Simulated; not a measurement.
# N2 on Ru (Ruthenium) (111)

An exercise on one series of results from a longer session: the logs are not shown, and one member is left open.

Computed with an electronic-structure code (DFT LDA, scalar-relativistic, plane waves, PAW, unless a step's input says otherwise).

## The starting structure

It takes space group P6_3/mmc (No. 194, hexagonal). Conventional cell: a = 2.674 Å, b = 2.674 Å, c = 4.226 Å, α = 90.00°, β = 90.00°, γ = 120.00°. Ru (site symmetry -6m2) is surrounded by 12 Ru at 2.62 to 2.67 Å.

Coordinates:

```xyz
2
Lattice="2.6739 0.0000 0.0000 -1.3369 2.3157 0.0000 0.0000 0.0000 4.2264" Properties=species:S:1:pos:R:3 pbc="T T T"
Ru    0.0000    1.5438    1.0566
Ru    1.3369    0.7719    3.1698
```

It is the result of an earlier relaxation at this level (volume 13.08 Å³/atom; gap on the mesh: none (metal)).

A (111) slab, 6.4 Å thick as cut, with 17 Å of vacuum; its outer planes are Ru (top) and Ru (bottom).

The slab as cut. Its planes from the bottom up:

```tsv
plane	atoms per cell	height over the lowest (Å)
1	Ru	0.00
2	Ru	0.64
3	Ru	1.27
4	Ru	1.91
5	Ru	2.55
6	Ru	3.19
7	Ru	3.82
8	Ru	4.46
9	Ru	5.10
10	Ru	5.74
11	Ru	6.37
```

The first run:

Miller indices refer to the conventional cell of the relaxed bulk, P6_3/mmc (No. 194): a = 2.674 Å, b = 2.674 Å, c = 4.226 Å, α = 90.00°, β = 90.00°, γ = 120.00°.

The input, input.yaml:

```yaml
crystal:
  lattice:
    - [4.631305694, 0.0, 0.0]
    - [-2.315652847, 4.432839529, 0.0]
    - [0.0, 0.0, 23.3734380214]
  atoms:
    - { symbol: Ru, position: [0.2348152034, 0.1362970734, 0.3636606644] }
    - { symbol: Ru, position: [0.1287412847, 0.5908159028, 0.3909285315] }
    - { symbol: Ru, position: [0.6893340327, 0.0453347321, 0.4181963986] }
    - { symbol: Ru, position: [0.5832601141, 0.4998535615, 0.4454642658] }
    - { symbol: Ru, position: [0.1438528621, 0.9543723908, 0.4727321329] }
    - { symbol: Ru, position: [0.0377789434, 0.4088912202, 0.5] }
    - { symbol: Ru, position: [0.5983716915, 0.8634100496, 0.5272678671] }
    - { symbol: Ru, position: [0.4922977728, 0.3179288789, 0.5545357342] }
    - { symbol: Ru, position: [0.0528905208, 0.7724477083, 0.5818036014] }
    - { symbol: Ru, position: [0.9468166022, 0.2269665377, 0.6090714685] }
    - { symbol: Ru, position: [0.5074093502, 0.681485367, 0.6363393356] }
basis:
  ecutwfc: 420
kpoints:
  mp_grid: { grid: [7, 7, 1] }
hamiltonian:
  xc: lda
scf:
  occupations: { method: gaussian, width: 0.1 }
output:
  forces: true
  eigenvalues: true
  write_density: true
  write_potential: true
  elf: true
  volumetric_format: npy
relax:
  adjacent_minimum: "off"
  f_tol: 0.03
  max_steps: 70
  constraints: [{ sites: [0, 1, 2, 3, 4] }]
efield:
  axis: 3
  dipole_correction: true
```

On the command line:

```bash
$ dft run input.yaml --threads 2 --pin off --max-ram 5120MiB --backend cpu --events-out ev --progress --plain --runs-dir out
```

Steps of the session up to this table: The clean surface, relaxed; N2 put at a top (Ru) site; Start: N2, hollow (nearest Ru); N2 at the bridge (Ru-Ru) site; N2 at the top (Ru) site.

One of the session's tables, all rows but one given; the rest of the session is left out.

It belongs to the step «Adsorption of N2: the sites compared». 

```
                              start  Δφ, top (eV)
           top (Ru) at (0.51, 0.68)         +0.95
hollow (nearest Ru) at (0.47, 0.04)         +0.95
     bridge (Ru-Ru) at (0.45, 0.22)         +0.96
           top (Ru) at (0.95, 0.22)             ?
```

Estimate the missing values for top (Ru) at (0.95, 0.22).

**Answer.** Δφ, top (eV): +0.74. In the column «Δφ, top (eV)» it is the lowest.

Limits of these values: A start on a symmetric site keeps its symmetry, so an end may be a saddle point and not a minimum. Warnings in the runs' records: xc potential rough in thin density.

Cost: 4 of the runs behind this (LDA relaxation; inputs of 11 to 13 atoms) took 6.4 to 24 min of wall time each, on 2 threads of Intel Xeon at 2.7 GHz. The hosts were shared with other jobs. The program was a development build.
